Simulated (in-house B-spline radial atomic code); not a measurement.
# Pa⁵⁴⁺: excited configurations

Aim: the energies of several excited configurations of Pa⁵⁴⁺ above a reference configuration, each from its own self-consistent run.

Program: in-house B-spline radial atomic code version 1. Level of theory: Dirac-Hartree-Fock, average of configuration, Fermi nucleus, basis-set limit. These are calculated values, not measurements, unless marked.

**1. The atom as given**

```
element       : protactinium (Z = 91)
charge        : +54
electrons     : 37
configuration : [Kr] 4d1
Hamiltonian   : Dirac-Coulomb
nucleus       : Fermi, rms radius 5.700 fm
```

The outer shells:

[Kr] 4d1
```
[Kr] core
4d [↑ ][  ][  ][  ][  ]
```

The boxes draw the filling by Hund's rule, which heavy ions in jj coupling don't follow; these runs average over all states of the configuration.

Settings, as recorded:

```ini
Z = 91
electrons = 37.0
configuration = [Kr] 4d1
hamiltonian = dirac
method = hf
spin_polarised = False
nucleus = fermi
rms_radius = 5.699522479557397
mass_number = 231
atomic_mass = 231.0358825
speed_of_light = 137.035999084
```

The reference is known from an earlier run: -25057.100911 hartree in all. Up to eight levels, counted from the top:

| orbital | occupation | energy (eV) | <r> (bohr) |
| --- | --- | --- | --- |
| 3p3/2 | 4 | -7032.78 | 0.1553 |
| 3d3/2 | 4 | -6491.42 | 0.1342 |
| 3d5/2 | 6 | -6313.48 | 0.1392 |
| 4s1/2 | 2 | -3873.98 | 0.2974 |
| 4p1/2 | 2 | -3707.18 | 0.2927 |
| 4p3/2 | 4 | -3420.20 | 0.3174 |
| 4d3/2 | 0.4 | -3195.98 | 0.3037 |
| 4d5/2 | 0.6 | -3137.60 | 0.3105 |

**2. [Kr] 7s1**

Changes to the settings of step 1:

```diff
@@ -2,3 +2,3 @@
 electrons = 37.0
-configuration = [Kr] 4d1
+configuration = [Kr] 7s1
 hamiltonian = dirac
```

The program writes no log. Results of the run, from its result record (rounded, main fields):

```text
{
  "status": "converged",
  "iterations": 8,
  "energy [hartree]": {"total": -24979.0620865, "kinetic": 30838.0971157, "nuclear": -60086.2254179, "coulomb": 4606.39611976, "exact_exchange": -337.329904088},
  "breit [hartree]": {"gaunt": 38.85327, "retardation": -3.999752, "frequency_dependence": -0.9584837},
  "qed [hartree]": {"self_energy": 32.37802, "uehling": -7.942638, "wichmann_kroll": 0.4174749},
  "recoil [hartree]": 0.03605912,
  "total_with_corrections [hartree]": -24920.2781357,
  "orbitals [hartree, bohr; first row names the columns]": [
    ["name", "occ", "eps", "<r>"],
    ["1s1/2", 2.0, -4278.8861, 0.013879],
    ["2s1/2", 2.0, -892.60596, 0.05741],
    ["2p1/2", 2.0, -863.56207, 0.046616],
    ["2p3/2", 4.0, -729.94535, 0.056622],
    ["3s1/2", 2.0, -305.6467, 0.14729],
    ["3p1/2", 2.0, -292.82526, 0.13838],
    ["3p3/2", 4.0, -260.70753, 0.15517],
    ["3d3/2", 4.0, -240.8818, 0.134],
    ["3d5/2", 6.0, -234.32341, 0.13901],
    ["4s1/2", 2.0, -144.02923, 0.29639],
    ["4p1/2", 2.0, -137.87518, 0.29168],
    ["4p3/2", 4.0, -127.24065, 0.31615],
    ["7s1/2", 1.0, -38.093143, 1.0848]
  ],
  "sum_r [bohr^k]": {"-1": 660.4201, "1": 6.549925, "2": 2.610475},
  "energy_minus_base [hartree]": 78.0388243,
  "energy_minus_base_with_corrections [hartree]": 78.0003674
}
```

It took 0.49 s on 1 thread, shared host.

energy_minus_base is the energy less that of the reference run.

**3. [Kr] 6s1**

Changes to the settings of step 2:

```diff
@@ -2,3 +2,3 @@
 electrons = 37.0
-configuration = [Kr] 7s1
+configuration = [Kr] 6s1
 hamiltonian = dirac
```

From the record:

```text
{
  "status": "converged",
  "iterations": 8,
  "energy [hartree]": {"total": -24994.8452037, "kinetic": 30857.3947715, "nuclear": -60136.6534511, "coulomb": 4621.91473437, "exact_exchange": -337.501258448},
  "breit [hartree]": {"gaunt": 38.86989, "retardation": -4.002138, "frequency_dependence": -0.9581791},
  "qed [hartree]": {"self_energy": 32.39242, "uehling": -7.946201, "wichmann_kroll": 0.4176515},
  "recoil [hartree]": 0.03608371,
  "total_with_corrections [hartree]": -24936.0356783,
  "orbitals [hartree, bohr; first row names the columns]": [
    ["name", "occ", "eps", "<r>"],
    ["1s1/2", 2.0, -4278.3883, 0.013879],
    ["2s1/2", 2.0, -892.14735, 0.057411],
    ["2p1/2", 2.0, -863.09161, 0.046617],
    ["2p3/2", 4.0, -729.48128, 0.056623],
    ["3s1/2", 2.0, -305.22748, 0.14729],
    ["3p1/2", 2.0, -292.39672, 0.13839],
    ["3p3/2", 4.0, -260.28511, 0.15518],
    ["3d3/2", 4.0, -240.45076, 0.13402],
    ["3d5/2", 6.0, -233.89423, 0.13902],
    ["4s1/2", 2.0, -143.66357, 0.29643],
    ["4p1/2", 2.0, -137.49967, 0.29176],
    ["4p3/2", 4.0, -126.87284, 0.31626],
    ["6s1/2", 1.0, -53.876904, 0.76825]
  ],
  "sum_r [bohr^k]": {"-1": 660.9743, "1": 6.234315, "2": 1.957663},
  "energy_minus_base [hartree]": 62.2557072,
  "energy_minus_base_with_corrections [hartree]": 62.2428248
}
```

Wall time 0.5 s (1 thread, shared host).

Radial density 4πr²n(r) and radial functions P(r) = rR(r):

| r (bohr) | 4πr²n | 4p3/2 | 6s1/2 |
| --- | --- | --- | --- |
| 0.00133 | 31.30 | 0.0116 | 0.1789 |
| 0.00199 | 50.84 | 0.0240 | 0.2238 |
| 0.00297 | 77.50 | 0.0488 | 0.2676 |
| 0.00443 | 108.2 | 0.0969 | 0.2978 |
| 0.00661 | 133.5 | 0.1859 | 0.2912 |
| 0.00987 | 140.0 | 0.3385 | 0.2137 |
| 0.0147 | 127.9 | 0.5653 | 0.0364 |
| 0.0220 | 127.8 | 0.8286 | -0.2282 |
| 0.0328 | 161.4 | 0.9474 | -0.4372 |
| 0.0490 | 167.4 | 0.5936 | -0.3216 |
| 0.0731 | 130.4 | -0.4025 | 0.2348 |
| 0.109 | 154.9 | -1.3038 | 0.6150 |
| 0.163 | 113.3 | -0.5517 | -0.1204 |
| 0.243 | 49.25 | 1.5424 | -0.7787 |
| 0.363 | 29.49 | 1.9488 | 0.6343 |
| 0.542 | 2.493 | 0.6218 | 0.3519 |
| 0.809 | 2.269 | 0.0418 | -1.5033 |
| 1.21 | 0.2282 | 0.0003 | -0.4776 |
| 1.80 | 0.0001729 | 0.0000 | -0.0131 |
| 2.69 | 3.491e-11 | 0.0000 | 0.0000 |

On the record's full grid the radial density has clear maxima near r = 0.0099, 0.040, 0.11, 0.81 bohr.

**4. Configuration [Ar] 3d10 4s2 4p5 4d1 8f1**

Changes to the settings of step 3:

```diff
@@ -2,3 +2,3 @@
 electrons = 37.0
-configuration = [Kr] 6s1
+configuration = [Ar] 3d10 4s2 4p5 4d1 8f1
 hamiltonian = dirac
```

From the record:

```text
{
  "status": "converged",
  "iterations": 8,
  "energy [hartree]": {"total": -24952.7017049, "kinetic": 30793.0290903, "nuclear": -60004.1593762, "coulomb": 4592.4743862, "exact_exchange": -334.045805302},
  "breit [hartree]": {"gaunt": 38.72665, "retardation": -3.983935, "frequency_dependence": -0.9508499},
  "qed [hartree]": {"self_energy": 32.33413, "uehling": -7.935037, "wichmann_kroll": 0.4170564},
  "recoil [hartree]": 0.03599689,
  "total_with_corrections [hartree]": -24894.0576947,
  "orbitals [hartree, bohr; first row names the columns]": [
    ["name", "occ", "eps", "<r>"],
    ["1s1/2", 2.0, -4279.5646, 0.013879],
    ["2s1/2", 2.0, -892.92053, 0.057406],
    ["2p1/2", 2.0, -863.92392, 0.046614],
    ["2p3/2", 4.0, -730.26206, 0.056621],
    ["3s1/2", 2.0, -305.88395, 0.1473],
    ["3p1/2", 2.0, -293.05186, 0.13852],
    ["3p3/2", 4.0, -260.94011, 0.15537],
    ["3d3/2", 4.0, -241.15444, 0.134],
    ["3d5/2", 6.0, -234.59647, 0.13901],
    ["4s1/2", 2.0, -144.11267, 0.29643],
    ["4p1/2", 1.6667, -138.19435, 0.29153],
    ["4p3/2", 3.3333, -127.57064, 0.31591],
    ["4d3/2", 0.4, -119.31733, 0.30228],
    ["4d5/2", 0.6, -117.15127, 0.30896],
    ["8f5/2", 0.42857, -24.817947, 1.5523],
    ["8f7/2", 0.57143, -24.74412, 1.5575]
  ],
  "sum_r [bohr^k]": {"-1": 659.5182, "1": 7.018775, "2": 4.024172},
  "energy_minus_base [hartree]": 104.399206,
  "energy_minus_base_with_corrections [hartree]": 104.220809
}
```

Wall time 0.91 s (1 thread, shared host).

**5. [Ar] 3d9 4s2 4p6 4d1 8p1**

Changes to the settings of step 4:

```diff
@@ -2,3 +2,3 @@
 electrons = 37.0
-configuration = [Ar] 3d10 4s2 4p5 4d1 8f1
+configuration = [Ar] 3d9 4s2 4p6 4d1 8p1
 hamiltonian = dirac
```

From the record:

```text
{
  "status": "converged",
  "iterations": 8,
  "energy [hartree]": {"total": -24849.9262413, "kinetic": 30707.3290298, "nuclear": -59737.3299824, "coulomb": 4508.20152095, "exact_exchange": -328.126809692},
  "breit [hartree]": {"gaunt": 38.62604, "retardation": -3.977184, "frequency_dependence": -0.959936},
  "qed [hartree]": {"self_energy": 32.37234, "uehling": -7.940883, "wichmann_kroll": 0.4174013},
  "recoil [hartree]": 0.03601887,
  "total_with_corrections [hartree]": -24791.3524475,
  "orbitals [hartree, bohr; first row names the columns]": [
    ["name", "occ", "eps", "<r>"],
    ["1s1/2", 2.0, -4282.7246, 0.013879],
    ["2s1/2", 2.0, -896.30599, 0.05739],
    ["2p1/2", 2.0, -867.31923, 0.046597],
    ["2p3/2", 4.0, -733.63113, 0.056588],
    ["3s1/2", 2.0, -308.00679, 0.1469],
    ["3p1/2", 2.0, -295.26114, 0.13796],
    ["3p3/2", 4.0, -262.9207, 0.15465],
    ["3d3/2", 3.6, -243.6405, 0.13337],
    ["3d5/2", 5.4, -237.01906, 0.13832],
    ["4s1/2", 2.0, -145.10947, 0.29515],
    ["4p1/2", 2.0, -139.03129, 0.29025],
    ["4p3/2", 4.0, -128.27172, 0.31459],
    ["4d3/2", 0.4, -120.16295, 0.30047],
    ["4d5/2", 0.6, -117.96086, 0.30718],
    ["8p1/2", 0.33333, -27.836619, 1.4659],
    ["8p3/2", 0.66667, -26.866407, 1.5195]
  ],
  "sum_r [bohr^k]": {"-1": 656.5861, "1": 7.112734, "2": 3.889026},
  "energy_minus_base [hartree]": 207.17467,
  "energy_minus_base_with_corrections [hartree]": 206.926056
}
```

It took 0.7 s on 1 thread, shared host.

**6. Run with [Ar] 3d9 4s2 4p6 4d1 5p1**

Changes to the settings of step 5:

```diff
@@ -2,3 +2,3 @@
 electrons = 37.0
-configuration = [Ar] 3d9 4s2 4p6 4d1 8p1
+configuration = [Ar] 3d9 4s2 4p6 4d1 5p1
 hamiltonian = dirac
```

From the record:

```text
{
  "status": "converged",
  "iterations": 8,
  "energy [hartree]": {"total": -24899.3628931, "kinetic": 30762.1746285, "nuclear": -59890.5091611, "coulomb": 4557.73724665, "exact_exchange": -328.76560721},
  "breit [hartree]": {"gaunt": 38.69861, "retardation": -3.989402, "frequency_dependence": -0.9625644},
  "qed [hartree]": {"self_energy": 32.37852, "uehling": -7.941193, "wichmann_kroll": 0.4174299},
  "recoil [hartree]": 0.03605733,
  "total_with_corrections [hartree]": -24840.7254371,
  "orbitals [hartree, bohr; first row names the columns]": [
    ["name", "occ", "eps", "<r>"],
    ["1s1/2", 2.0, -4281.0788, 0.013879],
    ["2s1/2", 2.0, -894.79584, 0.057394],
    ["2p1/2", 2.0, -865.78773, 0.046601],
    ["2p3/2", 4.0, -732.1241, 0.056593],
    ["3s1/2", 2.0, -306.65026, 0.14694],
    ["3p1/2", 2.0, -293.8976, 0.138],
    ["3p3/2", 4.0, -261.57919, 0.15469],
    ["3d3/2", 3.6, -242.26248, 0.13342],
    ["3d5/2", 5.4, -235.648, 0.13838],
    ["4s1/2", 2.0, -143.94891, 0.29541],
    ["4p1/2", 2.0, -137.87229, 0.29054],
    ["4p3/2", 4.0, -127.13985, 0.315],
    ["4d3/2", 0.4, -118.99789, 0.30095],
    ["4d5/2", 0.6, -116.80331, 0.30768],
    ["5p1/2", 0.33333, -79.728475, 0.50378],
    ["5p3/2", 0.66667, -75.081662, 0.53622]
  ],
  "sum_r [bohr^k]": {"-1": 658.2693, "1": 6.140629, "2": 1.684236},
  "energy_minus_base [hartree]": 157.738018,
  "energy_minus_base_with_corrections [hartree]": 157.553066
}
```

Run time: 0.64 s. Hardware: 1 thread, shared host.

**7. All configurations in order**

| net move | configuration | energy above the reference (eV) | with Breit, QED, recoil (eV) | largest <r> (bohr) |
| --- | --- | --- | --- | --- |
| 4d → 6s | [Kr] 6s1 | 1694.06 | 1693.71 | 0.768 |
| 4d → 7s | [Kr] 7s1 | 2123.54 | 2122.50 | 1.08 |
| 4p → 8f | [Ar] 3d10 4s2 4p5 4d1 8f1 | 2840.85 | 2835.99 | 1.56 |
| 3d → 5p | [Ar] 3d9 4s2 4p6 4d1 5p1 | 4292.27 | 4287.24 | 0.536 |
| 3d → 8p | [Ar] 3d9 4s2 4p6 4d1 8p1 | 5637.51 | 5630.74 | 1.52 |

Quantum defects of the promoted electron, δ = n − ζ/√(−2ε) with ζ = 55 and ε its orbital energy in hartree:

| promotion | δ |
| --- | --- |
| 4d → 6s | 0.702 |
| 4d → 7s | 0.699 |
| 4p → 8f | 0.187 |
| 3d → 5p | 0.557 |
| 3d → 8p | 0.542 |

The lowest of them is 4d → 6s at 1694.06 eV and the highest 3d → 8p at 5637.51 eV. 2 of them lie more than 2 % above the ionisation threshold that Koopmans' theorem gives (3137.60 eV), where such states can decay by emitting an electron. Of those tabulated, the defect is largest for 6s (0.70) and least for 8f (0.19); at this charge much of the defect is relativistic. Two partly filled shells share a symmetry and can mix in the average, which may lower the energy, for: 3d → 5p; 3d → 8p. These are averages over configurations, without correlation, not spectroscopic levels.
